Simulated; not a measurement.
TeAs: tuning kind

Input of the first run (kind auto); the others differ in this setting and in those tied to it:

The input input.yaml:

```yaml
crystal:
  lattice:
    - [0.0, 2.967667, 2.967667]
    - [2.967667, 0.0, 2.967667]
    - [2.967667, 2.967667, 0.0]
  atoms:
    - { symbol: Te, position: [0.5, 0.5, 0.5] }
    - { symbol: As, position: [0.0, 0.0, 0.0] }
hamiltonian:
  xc: pbe
  pseudopotentials: { kind: paw }
kpoints:
  mp_grid: { grid: [7, 7, 7] }
scf:
  occupations: { method: fermi_dirac, width: 0.05 }
  eigensolver: { kind: auto }
output:
  forces: true
  stress: true
  eigenvalues: true
```

Potentials or basis: built-in PAW.

Launch:

```sh
$ dft run input.yaml --threads 8 --pin off --max-ram 65536MiB --backend cpu --events-out ev --progress --plain --runs-dir out
```

The cell comes from a database or a generator and needn't be the stable form of this composition.

Hardware: 8 threads of Arm Neoverse N1.

| kind | energy less the last converged row (meV/atom) | SCF cycles | wall time (s) | peak memory (GiB) |
| --- | --- | --- | --- | --- |
| auto | 0.00 | 6 | 0.54 | 0.36 |
| davidson | 0.00 | 6 | 0.67 | 0.34 |
| dense | 0.00 | 6 | 30 | 1.3 |

Fastest here: auto (0.54 s); slowest of those that converged: dense (30 s). These are single runs, one after another on one machine, so differences under about a fifth mean little.

Spin-orbit coupling is left out, which matters for the levels of Te.
